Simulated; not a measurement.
# Al₃Ru₂: a line through a two-coordinate scan, part 2 of 2

One line of a two-coordinate grid on Al₃Ru₂ (I4/mmm, No. 139; 5 atoms in the cell): equal normal strain along x and y is varied, at amplitude of mode 4 (145 cm⁻¹) = −0.05 Å.

DFT PBEsol, scalar-relativistic, plane waves, PAW.

### 7 Grid point (−0.05 Å, −1.33 %)

input.yaml

```yaml
crystal:
  lattice:
    - [-1.5161819061, 1.5161819061, 7.1252996315]
    - [1.5161819061, -1.5161819061, 7.1252996315]
    - [1.5161819061, 1.5161819061, -7.1252996315]
  atoms:
    - { symbol: Al, position: [0.0, 0.0, 0.0] }
    - { symbol: Al, position: [0.8062541834, 0.8142433663, 0.0079891829] }
    - { symbol: Al, position: [0.1937458166, 0.1857566337, -0.0079891829] }
    - { symbol: Ru, position: [0.605660792, 0.5893913062, -0.0162694858] }
    - { symbol: Ru, position: [0.394339208, 0.4106086938, 0.0162694858] }
basis:
  ecutwfc: 420
kpoints:
  mp_grid: { grid: [18, 18, 18] }
hamiltonian:
  xc: pbesol
  pseudopotentials: { kind: paw, paw: { folder: soft_1 } }
scf:
  occupations: { method: gaussian, width: 0.15 }
output:
  forces: true
  stress: true
  eigenvalues: true
```

Command:

```sh
$ dft run input.yaml --threads 4 --pin off --max-ram 8192MiB --backend cpu --events-out ev --progress --plain --runs-dir out
```

What it wrote, shortened:

```text
Warning: <dir> the record states the generating functional pbe (its physics header spells it `PBE`), which answers neither for hamiltonian.xc's functional nor for the pbesol family's — results may be inconsistent (PPs are generated against a specific XC)
[...]
Warning: RAYON_NUM_THREADS=4 ignored (pool sized by the plan → 4); use --threads N
[...]
Pseudopotentials: kind: paw
Pseudopotential: Al, paw, valence charge 3, recommended cutoff 420 eV (normal), <dir>
Pseudopotential: Ru, paw, valence charge 16, recommended cutoff 420 eV (normal), <dir>
Functional definition: PBEsol
[...]
Crystal: 5 atoms, lattice volume = 65.519 Å³
Basis set: ecut = 420 eV, 1267 PW (Γ), FFT grids on a1+a3, a2+a3, a3, exchange–correlation on 48×48×100 points (8 copies of the dense FFT grid, shifted against one another)
Bands: 26, of which v1, the nominal top of the filled ones, is band 21 counted from 1 (20 counted from 0)
Symmetry: 4 space group operations
Space group: C2/m (ITA 12), of the structure as read, at distance tolerance 4.0e-5 Å
k-points: 1550 of 5832
[...]
SCF iter   1: F=—  HF=-13212.797004 eV  |F-HF|=—  |Δ(HF+E_count)|=         —  Δρ=1.22e-1  dr2=1.48e1  ethr=3.10e-3  ⟨swp⟩=6.2  Hψ=182423  notcnv=0
[...]
SCF iter   8: F=-13210.050973 eV  HF=-13210.050973 eV  |F-HF|=1.72e-8  |Δ(HF+E_count)|=   1.70e-7  Δρ=4.44e-6  dr2=2.00e-8  ethr=2.44e-10  ⟨swp⟩=9.7  Hψ=182305  notcnv=0
[...]
SCF converged after 8 iterations
Free energy (F): -13210.050973 eV
[...]
E sigma→0 (E₀):  -13210.042834 eV
Entropy (-TS):   -0.016279 eV (-3.256 meV/atom)
Fermi energy:    15.120284 eV
[...]
--- Forces (eV/Å), atoms counted from 1 ---
  atom   1  Al     0.00000000     0.00000000     0.00000000
  atom   2  Al    -0.04314223     0.00000000    -0.03204574
  atom   3  Al     0.04314223     0.00000000     0.03204574
  atom   4  Ru     0.42952391     0.00000000    -0.08245436
  atom   5  Ru    -0.42952391     0.00000000     0.08245436
[...]
--- Stress (GPa, compression-positive) ---
        6.805381       0.000000      -1.261092
        0.000000       6.986400      -0.000000
       -1.261092      -0.000000       3.647515
  P = ⅓ Tr σ = 5.8131 GPa (58.131 kbar)
--- Band table (eV; the first three rows and the last of 1550) ---
[... band rows left out ...]
[...]
```

Run time: 60 s. Hardware: 4 threads of Arm Neoverse N1, shared host; peak memory 1.9 GiB.

On the map this point reads 0.059 eV.

### 8 The run at (−0.05 Å, 0.00 %)

Changes to input.yaml since step 7:

```diff
@@ -2,5 +2,5 @@
   lattice:
-    - [-1.5161819061, 1.5161819061, 7.1252996315]
-    - [1.5161819061, -1.5161819061, 7.1252996315]
-    - [1.5161819061, 1.5161819061, -7.1252996315]
+    - [-1.536618938, 1.536618938, 7.1252996315]
+    - [1.536618938, -1.536618938, 7.1252996315]
+    - [1.536618938, 1.536618938, -7.1252996315]
   atoms:
```

Command:

```sh
$ dft run input.yaml --threads 4 --pin off --max-ram 8192MiB --backend cpu --events-out ev --progress --plain --runs-dir out
```

What it wrote, shortened:

```text
[...]
SCF converged after 8 iterations
Free energy (F): -13210.089188 eV
[...]
E sigma→0 (E₀):  -13210.081380 eV
Entropy (-TS):   -0.015616 eV (-3.123 meV/atom)
Fermi energy:    14.636630 eV
[...]
--- Forces (eV/Å), atoms counted from 1 ---
  atom   1  Al     0.00000000     0.00000000     0.00000000
  atom   2  Al    -0.05116829     0.00000000     0.01117095
  atom   3  Al     0.05116829     0.00000000    -0.01117095
  atom   4  Ru     0.39237314     0.00000000     0.00845441
  atom   5  Ru    -0.39237314     0.00000000    -0.00845441
[...]
--- Stress (GPa, compression-positive) ---
        0.068378       0.000000      -1.248269
        0.000000       0.233800       0.000000
       -1.248269       0.000000       0.136090
  P = ⅓ Tr σ = 0.1461 GPa (1.461 kbar)
--- Band table (eV; the first three rows and the last of 1550) ---
  k-point 0: bands = ["-57.1476", "-57.1405", "-27.2359", "-27.1707", "-27.1686", "-27.1604", "-27.1600", "-27.1356", "4.2872", "7.2422", "7.4456", "10.9206", "11.1564", "11.4221", "13.1223", "13.2628", "13.2963", "13.7922", "13.7922", "14.4253", "14.5637", "18.0630", "19.3072", [...]
[...]
```

Wall time 67 s (4 threads of Arm Neoverse N1, shared host); peak memory 1.9 GiB.

On the map this point reads 0.021 eV.

### 9 Grid point (−0.05 Å, 1.33 %)

Changes to input.yaml since step 8:

```diff
@@ -2,5 +2,5 @@
   lattice:
-    - [-1.536618938, 1.536618938, 7.1252996315]
-    - [1.536618938, -1.536618938, 7.1252996315]
-    - [1.536618938, 1.536618938, -7.1252996315]
+    - [-1.5570559699, 1.5570559699, 7.1252996315]
+    - [1.5570559699, -1.5570559699, 7.1252996315]
+    - [1.5570559699, 1.5570559699, -7.1252996315]
   atoms:
```

Command:

```sh
$ dft run input.yaml --threads 4 --pin off --max-ram 8192MiB --backend cpu --events-out ev --progress --plain --runs-dir out
```

What it wrote, shortened:

```text
[...]
SCF converged after 8 iterations
Free energy (F): -13210.056827 eV
[...]
E sigma→0 (E₀):  -13210.049266 eV
Entropy (-TS):   -0.015121 eV (-3.024 meV/atom)
Fermi energy:    14.174592 eV
[...]
--- Forces (eV/Å), atoms counted from 1 ---
  atom   1  Al     0.00000000     0.00000000     0.00000000
  atom   2  Al    -0.05852819     0.00000000     0.03425461
  atom   3  Al     0.05852819     0.00000000    -0.03425461
  atom   4  Ru     0.35659897     0.00000000     0.08550961
  atom   5  Ru    -0.35659897     0.00000000    -0.08550961
[...]
--- Stress (GPa, compression-positive) ---
       -5.835723       0.000000      -1.234381
        0.000000      -5.685378       0.000000
       -1.234381       0.000000      -2.853003
  P = ⅓ Tr σ = -4.7914 GPa (-47.914 kbar)
--- Band table (eV; the first three rows and the last of 1550) ---
  k-point 0: bands = ["-57.6135", "-57.6065", "-27.6821", "-27.6419", "-27.6406", "-27.6324", "-27.6317", "-27.5838", "3.9939", "6.9370", "7.1184", "10.6080", "10.8235", "11.0908", "12.7607", "12.8091", "12.8865", "13.3353", "13.3355", "13.9035", "14.0457", "17.6401", "18.8710", [...]
[...]
```

Run time: 66 s. Hardware: 4 threads of Arm Neoverse N1, shared host; peak memory 1.9 GiB.

That is 0.053 eV from the zero.

### 10 Grid point (−0.05 Å, 2.67 %)

Changes to input.yaml since step 9:

```diff
@@ -2,5 +2,5 @@
   lattice:
-    - [-1.5570559699, 1.5570559699, 7.1252996315]
-    - [1.5570559699, -1.5570559699, 7.1252996315]
-    - [1.5570559699, 1.5570559699, -7.1252996315]
+    - [-1.5776466636, 1.5776466636, 7.1252996315]
+    - [1.5776466636, -1.5776466636, 7.1252996315]
+    - [1.5776466636, 1.5776466636, -7.1252996315]
   atoms:
```

Command:

```sh
$ dft run input.yaml --threads 4 --pin off --max-ram 8192MiB --backend cpu --events-out ev --progress --plain --runs-dir out
```

What it wrote, shortened:

```text
[...]
SCF converged after 8 iterations
Free energy (F): -13209.960107 eV
[...]
E sigma→0 (E₀):  -13209.952680 eV
Entropy (-TS):   -0.014854 eV (-2.971 meV/atom)
Fermi energy:    13.729000 eV
[...]
--- Forces (eV/Å), atoms counted from 1 ---
  atom   1  Al     0.00000000     0.00000000     0.00000000
  atom   2  Al    -0.06530001     0.00000000     0.04065306
  atom   3  Al     0.06530001     0.00000000    -0.04065306
  atom   4  Ru     0.32194380     0.00000000     0.15100832
  atom   5  Ru    -0.32194380     0.00000000    -0.15100832
[...]
--- Stress (GPa, compression-positive) ---
      -11.019664       0.000000      -1.219147
        0.000000     -10.883668       0.000000
       -1.219147       0.000000      -5.418040
  P = ⅓ Tr σ = -9.1071 GPa (-91.071 kbar)
--- Band table (eV; the first three rows and the last of 1550) ---
  k-point 0: bands = ["-58.0661", "-58.0591", "-28.1162", "-28.0998", "-28.0988", "-28.0906", "-28.0892", "-28.0187", "3.7104", "6.6432", "6.8028", "10.3026", "10.4982", "10.7668", "12.3537", "12.3703", "12.5426", "12.8927", "12.8932", "13.3993", "13.5452", "17.2275", "18.4434", [...]
[...]
```

It took 69 s on 4 threads of Arm Neoverse N1, shared host; peak memory 2 GiB.

Energy on the map's scale: 0.150 eV.

### 11 Point (−0.05 Å, 4.00 %)

Changes to input.yaml since step 10:

```diff
@@ -2,5 +2,5 @@
   lattice:
-    - [-1.5776466636, 1.5776466636, 7.1252996315]
-    - [1.5776466636, -1.5776466636, 7.1252996315]
-    - [1.5776466636, 1.5776466636, -7.1252996315]
+    - [-1.5980836955, 1.5980836955, 7.1252996315]
+    - [1.5980836955, -1.5980836955, 7.1252996315]
+    - [1.5980836955, 1.5980836955, -7.1252996315]
   atoms:
@@ -24 +24,5 @@
   eigenvalues: true
+  write_density: true
+  write_potential: true
+  elf: true
+  volumetric_format: npy
```

Command:

```sh
$ dft run input.yaml --threads 4 --pin off --max-ram 8192MiB --backend cpu --events-out ev --progress --plain --runs-dir out
```

What it wrote, shortened:

```text
[...]
SCF converged after 8 iterations
Free energy (F): -13209.807208 eV
[...]
E sigma→0 (E₀):  -13209.799806 eV
Entropy (-TS):   -0.014804 eV (-2.961 meV/atom)
Fermi energy:    13.304746 eV
[...]
--- Forces (eV/Å), atoms counted from 1 ---
  atom   1  Al     0.00000000     0.00000000     0.00000000
  atom   2  Al    -0.07140642     0.00000000     0.03338016
  atom   3  Al     0.07140642     0.00000000    -0.03338016
  atom   4  Ru     0.28886859     0.00000000     0.20577718
  atom   5  Ru    -0.28886859     0.00000000    -0.20577718
[...]
--- Stress (GPa, compression-positive) ---
      -15.475958       0.000000      -1.202870
        0.000000     -15.353068      -0.000000
       -1.202870      -0.000000      -7.589386
  P = ⅓ Tr σ = -12.8061 GPa (-128.061 kbar)
--- Band table (eV; the first three rows and the last of 1550) ---
  k-point 0: bands = ["-58.4989", "-58.4920", "-28.5375", "-28.5366", "-28.5353", "-28.5284", "-28.5226", "-28.4347", "3.4404", "6.3643", "6.5029", "10.0084", "10.1853", "10.4550", "11.9446", "11.9520", "12.2311", "12.4703", "12.4710", "12.9196", "13.0690", "16.8312", "18.0273", [...]
[...]
```

Wall time 1.8 min (4 threads of Arm Neoverse N1, shared host); peak memory 2 GiB.

The maps below are laid out on this run's own conventional cell (a, b, c = 14.605, 3.196, 3.196 Å).

Density in a lattice plane of the grid's cell (edges 14.60 and 3.20 Å, at 0.000 of the third edge), which holds Al and Ru.

Values in e/Å³, 6 rows by 12 columns:
```
0.11 0.23 0.24 0.14 0.21 0.24 0.18 1.82 0.77 0.21 0.08 0.22
0.19 0.22 0.21 0.15 0.27 1.09 0.22 8.22 1.32 0.21 0.16 0.21
0.16 0.21 0.24 0.20 0.63 7.22 0.25 7.22 0.63 0.20 0.24 0.21
0.19 0.21 0.16 0.21 1.32 8.22 0.22 1.09 0.27 0.15 0.21 0.22
0.11 0.22 0.08 0.21 0.77 1.82 0.18 0.24 0.21 0.14 0.24 0.23
0.05 0.23 0.19 0.19 0.29 0.26 0.16 0.26 0.29 0.19 0.19 0.23
```
Columns run along the first of these edges and rows up along the second, over one cell in 12 and 6 even steps from the bottom left corner. Atoms in the plane (fractional): Al at (0.00, 0.00), Al at (0.19, 0.20), Al at (0.81, 0.80), Ru at (0.39, 0.38), Ru at (0.61, 0.62).

ELF in the same plane.

Values, 6 rows by 12 columns:
```
0.07 0.48 0.52 0.27 0.42 0.30 0.36 0.41 0.32 0.52 0.04 0.51
0.43 0.40 0.43 0.29 0.33 0.31 0.32 0.59 0.33 0.54 0.20 0.46
0.38 0.39 0.53 0.48 0.31 0.61 0.31 0.61 0.31 0.48 0.53 0.39
0.43 0.46 0.20 0.54 0.33 0.59 0.32 0.31 0.33 0.29 0.43 0.40
0.07 0.51 0.04 0.52 0.32 0.41 0.36 0.30 0.42 0.27 0.52 0.48
0.81 0.52 0.25 0.45 0.32 0.24 0.38 0.24 0.32 0.45 0.25 0.52
```
Columns run along the first of these edges and rows up along the second, over one cell in 12 and 6 even steps from the bottom left corner. Atoms in the plane (fractional): Al at (0.00, 0.00), Al at (0.19, 0.20), Al at (0.81, 0.80), Ru at (0.39, 0.38), Ru at (0.61, 0.62).

Both are smooth fields of the valence electrons: close to the nuclei they are not physical.

The highest ELF values outside the cores: 0.70 on the Al–Ru line, 1.1 Å from Al; 0.59 beside Al, off the lines to its neighbours, 1.1 Å from Al.

That is 0.303 eV from the zero.

### 12 The line in numbers

The summary covers parts 1 to 2.

| equal normal strain along x and y (%) | step | energy (eV) | slope (eV per %) | pressure (GPa) | largest force on an atom (eV/Å) |
| --- | --- | --- | --- | --- | --- |
| −4.00 | 3 | 0.381 | −0.19 | 19.8 | 0.60 |
| −2.67 | 5 | 0.177 | −0.12 | 12.3 | 0.51 |
| −1.33 | 7 | 0.059 | −0.06 | 5.8 | 0.44 |
| 0.00 | 8 | 0.021 | 0.00 | 0.1 | 0.39 |
| 1.33 | 9 | 0.053 | 0.05 | −4.8 | 0.37 |
| 2.67 | 10 | 0.150 | 0.09 | −9.1 | 0.36 |
| 4.00 | 11 | 0.303 | 0.13 | −12.8 | 0.35 |

Energies count from the relaxed high-symmetry cell. Slopes come from the forces (and the stress, where the cell changes), not from differences of energies.

```tsv
run	outcome
step 4, run with dispersion d3bj, mixing.algorithm anderson, mixing.beta 0.1, mixing.ndim 2, ecutwfc left out (against step 3)	-504.3 meV/atom; the pressure goes from 19.8 to 13.2 GPa
step 6, run with xc_grid 2, ecutwfc left out (against step 5)	0.0 meV/atom
```

**Reading.** Along the line the energy is lowest at 0.00 %, 0.021 eV from the zero. Energies and slopes round the minimum, fitted together, put the minimum at 0.033 %, with a curvature of about 0.04 eV per %². The highest point computed, at −4.00 %, lies 0.360 eV above the lowest. This is one cut through a surface in two coordinates; the map's lowest point lies off it. A rigid map gives upper bounds: relaxing the other coordinates can only lower a point.
